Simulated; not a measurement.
# KAsH2O4: the cell at several levels of theory, part 2 of 2

Plane waves. Earlier steps stand in the parts before.

### 3 r2SCAN: cell and atoms

It starts from the cell of step 2.

The input, input.yaml:

```yaml
crystal:
  lattice:
    - [0.0, 5.5022807622, 3.6482060098]
    - [5.5587593064, 0.0, 3.6482060098]
    - [5.5587593064, 5.5022807622, 0.0]
  atoms:
    - { symbol: K, position: [0.9969212476, 0.9969212476, 0.5030787524] }
    - { symbol: K, position: [0.7469212476, 0.7469212476, 0.2530787524] }
    - { symbol: H, position: [0.9089403894, 0.3462082476, 0.7191508934] }
    - { symbol: H, position: [0.3462082476, 0.9089403894, 0.0257004696] }
    - { symbol: H, position: [0.2242995304, 0.5308491066, 0.9037917524] }
    - { symbol: H, position: [0.5308491066, 0.2242995304, 0.3410596106] }
    - { symbol: As, position: [0.2672654962, 0.2672654962, 0.7327345038] }
    - { symbol: As, position: [0.5172654962, 0.5172654962, 0.9827345038] }
    - { symbol: O, position: [0.0325248793, 0.2036300815, 0.7261615834] }
    - { symbol: O, position: [0.728446692, 0.5520619665, 0.7013526377] }
    - { symbol: O, position: [0.2036300815, 0.0325248793, 0.0376834559] }
    - { symbol: O, position: [0.5520619665, 0.728446692, 0.0181387038] }
    - { symbol: O, position: [0.5486473623, 0.2318612962, 0.521553308] }
    - { symbol: O, position: [0.2123165441, 0.5238384166, 0.0463699185] }
    - { symbol: O, position: [0.2318612962, 0.5486473623, 0.6979380335] }
    - { symbol: O, position: [0.5238384166, 0.2123165441, 0.2174751207] }
kpoints:
  mp_grid: { grid: [4, 4, 4] }
hamiltonian:
  xc: r2scan
scf:
  occupations: { method: fermi_dirac, width: 0.02 }
relax:
  f_tol: 0.005
  cell: {}
output:
  write_density: true
  write_potential: true
  elf: true
  volumetric_format: npy
```

Standard output:

```text
Engine: dft, x86_64-unknown-linux-gnu
Pseudopotentials: kind: paw
Pseudopotential: K, paw, valence charge 9, recommended cutoff 500 eV (meta_gga), K.paw
Pseudopotential: H, paw, valence charge 1, recommended cutoff 500 eV (meta_gga), H.paw
Pseudopotential: As, paw, valence charge 15, recommended cutoff 500 eV (meta_gga), As.paw
Pseudopotential: O, paw, valence charge 6, recommended cutoff 500 eV (meta_gga), O.paw
Functional definition: r2SCAN
  parameter k0 = 0.174
  parameter k1 = 0.065
  parameter a1 = 4.9479
  exchange = r2scan_x(k0 = k0, k1 = k1, a1 = a1)
  correlation = r2scan_c
Crystal: 16 atoms, lattice volume = 223.167 Å³
Basis set: ecut = 500 eV, 5653 PW (Γ), exchange–correlation on 200×200×240 points (64 copies of the dense FFT grid, shifted against one another)
Bands: 66, of which v1, the nominal top of the filled ones, is band 50 counted from 1 (49 counted from 0)
Symmetry: 4 space group operations
Space group: Fdd2 (ITA 43), of the structure as read, at distance tolerance 6.1e-5 Å
k-points: 18 of 64 (time reversal used)
Non-local potential: K, projectors of the file, l = 0: 3, l = 1: 2, l = 2: 2
Non-local potential: H, projectors of the file, l = 0: 2, l = 1: 1
Non-local potential: As, projectors of the file, l = 0: 2, l = 1: 2, l = 2: 3, l = 3: 1
Non-local potential: O, projectors of the file, l = 0: 2, l = 1: 2, l = 2: 1
PAW form: soft (Blöchl's): semilocal exchange-correlation on the pseudo side does not see the compensation charge
PAW frozen core: K, regenerated for the run's functional (the file was generated under x = pbe(κ = 0.804, μ = 0.2195149727645171), c = pbe(β = 0.06672455060314922))
PAW frozen core: As, regenerated for the run's functional (the file was generated under x = pbe(κ = 0.804, μ = 0.2195149727645171), c = pbe(β = 0.06672455060314922))
PAW frozen core: O, regenerated for the run's functional (the file was generated under x = pbe(κ = 0.804, μ = 0.2195149727645171), c = pbe(β = 0.06672455060314922))
PAW one-centre angular grid: K, 302 points (default); XC on 160 Gauss nodes
PAW one-centre angular grid: H, 302 points (default); XC on 160 Gauss nodes
PAW one-centre angular grid: As, 590 points (default); XC on 160 Gauss nodes
PAW one-centre angular grid: O, 302 points (default); XC on 160 Gauss nodes
Initial density: superposition of atomic densities (neutral atoms: chi_scale 0, normalization atom), corrected by the library's trained network
Initial wavefunctions: pseudopotential atomic-orbital guess
Functional: x = r2scan, c = r2scan; τ floored in thin density (d = 2e-4 eV/Å³)
SCF iter   1: F=—  HF=-17429.079855 eV  |F-HF|=—  |Δ(HF+E_count)|=         —  Δρ=5.80e-3  dr2=6.13e-2  dr2_τ=6.73e-1  ethr=1.77e-3  ⟨swp⟩=6.2  Hψ=5141  notcnv=0  defer=99
preconditioner: auto → Resta (q_TF=auto, 2.387 Å⁻¹)  ε∞=2.7  [insulator: Δε(μ)=4.650 eV  Ē_g=16.763 eV  σ=0.020 eV  W_gap=1.00  n_scr=54 (ndim 8)  ℏωp=21.7 eV  f_vac=0.206  D(μ)=0.00/eV (n_scr^D=0)  ε∞_Penn≈2.7]
SCF iter   2: F=—  HF=-17429.169380 eV  |F-HF|=—  |Δ(HF+E_count)|=   8.95e-2  Δρ=3.46e-3  dr2=1.15e-2  dr2_τ=1.68e-3  ethr=6.13e-5  ⟨swp⟩=3.1  Hψ=2253  notcnv=0  defer=188
SCF iter   3: F=—  HF=-17429.170071 eV  |F-HF|=—  |Δ(HF+E_count)|=   6.91e-4  Δρ=1.03e-3  dr2=2.01e-3  dr2_τ=2.79e-4  ethr=1.15e-5  ⟨swp⟩=2.9  Hψ=1977  notcnv=0  defer=188
SCF iter   4: F=—  HF=-17429.170022 eV  |F-HF|=—  |Δ(HF+E_count)|=   4.87e-5  Δρ=3.55e-4  dr2=1.99e-4  dr2_τ=3.55e-5  ethr=2.01e-6  ⟨swp⟩=2.0  Hψ=1681  notcnv=0  defer=188
SCF iter   5: F=—  HF=-17429.169793 eV  |F-HF|=—  |Δ(HF+E_count)|=   2.30e-4  Δρ=9.50e-5  dr2=1.14e-5  dr2_τ=2.40e-6  ethr=1.99e-7  ⟨swp⟩=2.6  Hψ=1960  notcnv=0  defer=188
SCF iter   6: F=—  HF=-17429.169837 eV  |F-HF|=—  |Δ(HF+E_count)|=   4.45e-5  Δρ=2.55e-5  dr2=1.26e-6  dr2_τ=1.45e-7  ethr=1.14e-8  ⟨swp⟩=2.5  Hψ=1693  notcnv=0  defer=188
SCF iter   7: F=—  HF=-17429.169838 eV  |F-HF|=—  |Δ(HF+E_count)|=   1.23e-6  Δρ=9.74e-6  dr2=1.63e-7  dr2_τ=2.49e-8  ethr=1.26e-9  ⟨swp⟩=2.0  Hψ=1900  notcnv=0  defer=188
SCF iter   8: F=-17429.169838 eV  HF=-17429.169838 eV  |F-HF|=1.69e-8  |Δ(HF+E_count)|=   6.21e-8  Δρ=2.75e-6  dr2=1.16e-8  dr2_τ=1.65e-9  ethr=1.00e-10  ⟨swp⟩=9.9  Hψ=9427  notcnv=0
SCF 1 converged in 8 iterations: F = -17429.169838 eV  dr2 = 1.16e-8
relax step   1: F+E_penalty+E_count = -17429.16983838 eV  Δ(F+E_penalty+E_count) = +0.000e0 eV  max|allowed force component| = 5.632e-1 eV/Å  Δτ_max = 0.0000 Å  P = -3.931 GPa  Ω = 223.167 Å³  (8 SCF iters, dr2 threshold 1.00e-7 eV, accepted)
[... from here on, the SCF cycles and remarks between the steps are left out ...]
relax step   2: F+E_penalty+E_count = -17429.29777868 eV  Δ(F+E_penalty+E_count) = -1.279e-1 eV  max|allowed force component| = 2.802e-1 eV/Å  Δτ_max = 0.0458 Å  P = -1.229 GPa  Ω = 208.369 Å³  energy of the carried Pulay correction = +6.714e-3 eV  (7 SCF iters, dr2 threshold 1.60e-6 eV, accepted)
relax step   3: F+E_penalty+E_count = -17429.31463336 eV  Δ(F+E_penalty+E_count) = -1.685e-2 eV  max|allowed force component| = 4.387e-2 eV/Å  Δτ_max = 0.0195 Å  P = +0.037 GPa  Ω = 208.505 Å³  energy of the carried Pulay correction = +6.650e-3 eV  (6 SCF iters, dr2 threshold 1.60e-6 eV, accepted)
relax step   4: F+E_penalty+E_count = -17429.31546992 eV  Δ(F+E_penalty+E_count) = -8.366e-4 eV  max|allowed force component| = 6.316e-2 eV/Å  Δτ_max = 0.0264 Å  P = +0.095 GPa  Ω = 208.728 Å³  energy of the carried Pulay correction = +6.545e-3 eV  (7 SCF iters, dr2 threshold 1.20e-7 eV, accepted)
relax step   5: F+E_penalty+E_count = -17429.31617888 eV  Δ(F+E_penalty+E_count) = -7.090e-4 eV  max|allowed force component| = 1.155e-2 eV/Å  Δτ_max = 0.0097 Å  P = +0.008 GPa  Ω = 208.677 Å³  energy of the carried Pulay correction = +6.569e-3 eV  (6 SCF iters, dr2 threshold 2.49e-7 eV, accepted)
relax step   6: F+E_penalty+E_count = -17429.31624938 eV  Δ(F+E_penalty+E_count) = -7.051e-5 eV  max|allowed force component| = 1.727e-2 eV/Å  Δτ_max = 0.0014 Å  P = +0.000 GPa  Ω = 208.677 Å³  energy of the carried Pulay correction = +6.570e-3 eV  (6 SCF iters, dr2 threshold 8.33e-9 eV, accepted)
relax step   7: F+E_penalty+E_count = -17429.31621595 eV  Δ(F+E_penalty+E_count) = +3.343e-5 eV  max|allowed force component| = 1.913e-2 eV/Å  Δτ_max = 0.0051 Å  P = +0.009 GPa  Ω = 208.686 Å³  energy of the carried Pulay correction = +6.565e-3 eV  (6 SCF iters, dr2 threshold 1.86e-8 eV, rejected (line search))
relax step   8: F+E_penalty+E_count = -17429.31629827 eV  Δ(F+E_penalty+E_count) = -4.889e-5 eV  max|allowed force component| = 2.913e-3 eV/Å  Δτ_max = 0.0025 Å  P = +0.000 GPa  Ω = 208.727 Å³  energy of the carried Pulay correction = +6.546e-3 eV  (8 SCF iters, accepted)
relax step   9: F+E_penalty+E_count = -17429.30920357 eV  Δ(F+E_penalty+E_count) = +7.095e-3 eV  max|allowed force component| = 3.186e-3 eV/Å  Δτ_max = 0.0000 Å  P = +0.014 GPa  Ω = 208.727 Å³  stress off target by 1.50e-2 GPa  SCF on the basis re-selected at this cell (its energy is not comparable with the rows above)  (6 SCF iters)
basis re-selected at this cell: Δ(F+E_penalty+E_count) = +7.095e-3 eV, ΔP = +0.014 GPa vs the last step (what re-selecting the basis moved, of the pressure what is left beyond the Pulay correction that the steps carried, after the strain that the cell walked since its last selection, with what the two solves' SCF thresholds leave and, on support functions, any second-order correction that the steps lacked; it is no measure of the basis error at this ecutwfc). The dense FFT grid was sized anew with the basis: this SCF ran on 48×48×60 points, the steps before it on 50×50×60, so part of this shift can come from that change (see relax.cell in the input reference). This SCF's stress stands 1.50e-2 GPa from its target on what of the cell is left free (relax.cell.stress_tol is 5.00e-2 GPa) and its largest allowed force component is 3.19e-3 eV/Å (relax.f_tol is 5.00e-3 eV/Å): within both
SCF converged after 6 iterations
Free energy (F): -17429.309204 eV
Harris-Foulkes:  -17429.309204 eV  (|F-HF|=2.18e-11)
Internal energy: -17429.309204 eV  (E = F + TS)
E sigma→0 (E₀):  -17429.309204 eV
Fermi energy:    4.375519 eV
--- Per-component energies (eV) ---
  E_band       = -1198.068150
  E_kinetic    = 2181.025877
  E_local      = -10231.004550  (includes V_loc(G=0)·N_el)
  E_nonlocal   = -914.780103
  E_hartree    = 4523.446000
  E_xc         = -1035.878831
  E_vxc        = -1439.304966  (∫ρ·V_xc dr)
  E_paw        = -6568.943307  (= ΣΔE_a)
  E_vpaw       = 66.554935  (= ΣTr[D̂ρ^β])
  E_aug_tail   = 0.006539  (compensation charges beyond the density's cutoff)
  E_vtau       = 92.541896  (kinetic-family band-sum trace: ∫τ·v_τ [+ j·A + Jᵃ·Aᵃ] dr)
  E_ewald      = -5379.618117
  E_core_change = -3.562713  (= ΣΔE_core)
  E_smearing   = -0.000000  (= −TS)
  E_closure    = 0.000000  (closes the sum)
  Σ components = -17429.309204   (vs F -17429.309204, Δ=0.00e0)
--- Forces (eV/Å), atoms counted from 1 ---
  atom   1  K      0.00000000    -0.00000000    -0.00014005
  atom   2  K     -0.00000000     0.00000000    -0.00014005
  atom   3  H      0.00059541     0.00037324     0.00002375
  atom   4  H     -0.00059541    -0.00037324     0.00002375
  atom   5  H     -0.00059541     0.00037324     0.00002375
  atom   6  H      0.00059541    -0.00037324     0.00002375
  atom   7  As     0.00000000    -0.00000000     0.00318582
  atom   8  As     0.00000000     0.00000000     0.00318582
  atom   9  O     -0.00125934    -0.00024738    -0.00115003
  atom  10  O      0.00183246    -0.00058813    -0.00039732
  atom  11  O      0.00125934     0.00024738    -0.00115003
  atom  12  O     -0.00183246     0.00058813    -0.00039732
  atom  13  O      0.00183246     0.00058813    -0.00039732
  atom  14  O      0.00125934    -0.00024738    -0.00115003
  atom  15  O     -0.00183246    -0.00058813    -0.00039732
  atom  16  O     -0.00125934     0.00024738    -0.00115003
  max |Σ_I F_I| component: 2.83e-6 eV/Å
--- Stress (GPa, compression-positive) ---
        0.013022      -0.000000      -0.000000
       -0.000000       0.013607      -0.000000
       -0.000000      -0.000000       0.014990
  P = ⅓ Tr σ = 0.0139 GPa (0.139 kbar)
--- Band table (eV; the first three rows and the last of 18) ---
  k-point 0: bands = ["-34.0481", "-34.0477", "-34.0291", "-34.0285", "-34.0086", "-34.0082", "-33.9121", "-33.9120", "-33.8990", "-33.8984", "-25.7817", "-25.7666", "-18.7375", "-18.1475", "-17.2231", "-17.1167", "-16.3603", "-15.7960", "-15.4889", "-15.3672", "-8.5673", "-8.5646", "-8.5593", "-8.4987", "-8.4889", "-8.4792", "-7.0865", "-6.0353", "-4.4090", "-4.1383", "-4.0164", "-2.3589", "-2.2059", "-1.6839", "-1.4443", "-1.2706", "-0.9337", "-0.4350", "-0.0493", "0.6711", "0.6936", "0.9436", "0.9799", "1.0259", "1.3436", "1.4998", "1.6139", "1.6142", "1.7300", "1.9295", "6.7839", "9.2025", "10.7248", "10.8316", "10.8333", "11.3614", "11.6892", "11.9305", "12.0053", "12.1520", "12.3920", "12.3978", "12.9043", "13.0277", "13.2717", "13.3021"]
[... 3 lines left out ...]
--- Relaxed structure (8 steps of the walk, 7 accepted, 1 SCFs on fresh bases) ---
  F+E_penalty+E_count = -17429.30920357 eV   max|allowed force component| = 3.186e-3 eV/Å   (the final SCF, on the basis selected at the relaxed cell)
  cell:  # Å, volume = 208.7266 Å³
    - [0.0, 5.380436659641869, 3.5617604957047626]
    - [5.445848844148819, 0.0, 3.5617604957047626]
    - [5.445848844148819, 5.380436659641869, 0.0]
  atoms:
    - { symbol: K, position: [0.9979762140712294, 0.9979762140712296, 0.5020237859287705] }
    - { symbol: K, position: [0.7479762140712296, 0.7479762140712298, 0.2520237859287703] }
    - { symbol: H, position: [0.9090731834208999, 0.34424203308582524, 0.7140863642652002] }
    - { symbol: H, position: [0.34424203308582535, 0.9090731834208998, 0.032598419228074826] }
    - { symbol: H, position: [0.21740158077192512, 0.5359136357348004, 0.9057579669141747] }
    - { symbol: H, position: [0.5359136357348002, 0.21740158077192534, 0.3409268165790998] }
    - { symbol: As, position: [0.26763115316493546, 0.26763115316493546, 0.7323688468350645] }
    - { symbol: As, position: [0.5176311531649356, 0.5176311531649354, 0.9823688468350641] }
    - { symbol: O, position: [0.03466400966070353, 0.2011830410354704, 0.7228255667448356] }
    - { symbol: O, position: [0.7261414495515031, 0.5550879160594326, 0.6970592143003526] }
    - { symbol: O, position: [0.2011830410354704, 0.03466400966070353, 0.041327382558990475] }
    - { symbol: O, position: [0.5550879160594326, 0.7261414495515031, 0.02171142008871152] }
    - { symbol: O, position: [0.5529407856996471, 0.22828857991128843, 0.5238585504484969] }
    - { symbol: O, position: [0.20867261744100954, 0.5271744332551644, 0.04881695896452959] }
    - { symbol: O, position: [0.22828857991128831, 0.5529407856996473, 0.6949120839405676] }
    - { symbol: O, position: [0.5271744332551644, 0.20867261744100954, 0.21533599033929646] }
```

It took 36 s on 1 × NVIDIA H100 80GB HBM3 with 2 threads of AMD EPYC 7R13 (Zen 3), shared host; peak host memory 1.5 GiB.

Ionic steps:

| step | energy change (meV/atom) | largest force (eV/Å) | pressure (GPa) | volume (Å³/atom) |
| --- | --- | --- | --- | --- |
| 1 | 0.0 | 0.5632 | -3.93 | 13.948 |
| 2 | -8.0 | 0.2802 | -1.23 | 13.023 |
| 3 | -9.0 | 0.0439 | 0.04 | 13.032 |
| 4 | -9.1 | 0.0632 | 0.10 | 13.046 |
| 5 | -9.1 | 0.0115 | 0.01 | 13.042 |
| 6 | -9.2 | 0.0173 | 0.00 | 13.042 |
| 7* | -9.1 | 0.0191 | 0.01 | 13.043 |
| 8 | -9.2 | 0.0029 | 0.00 | 13.045 |
| 9 | -8.7 | 0.0032 | 0.01 | 13.045 |

A star marks a trial step that the optimiser took back.

Step 9 solves the same cell on a plane-wave basis chosen anew, so the energy can jump there without a move.

The table lists every geometry solved, with passes on a fresh basis, whose energies don't compare exactly with the rows above.

|  | before | after | change |
| --- | --- | --- | --- |
| a (Å) | 11.005 | 10.761 | -2.21 % |
| b (Å) | 11.118 | 10.892 | -2.03 % |
| c (Å) | 7.296 | 7.124 | -2.37 % |
| volume (Å³/atom) | 13.948 | 13.045 | -6.47 % |
| shortest distance (Å) | 1.044 | 1.030 | -1.28 % |
| space group | Fdd2 | Fdd2 | same |

### 4 The cells side by side

This closing draws on all 2 parts.

```
 level   a (Å)   b (Å)  c (Å)  volume (Å³/atom)  space group  SCF geometries
   PBE  11.005  11.118  7.296            13.948         Fdd2              11
r2SCAN  10.761  10.892  7.124            13.045         Fdd2               9
```

In words: From the start to the first minimum the volume moved by +0.0 %. The volume runs from r2SCAN (least) to PBE (most), a spread of 6.9 %, or 2.3 % in length if all axes shared it alike.
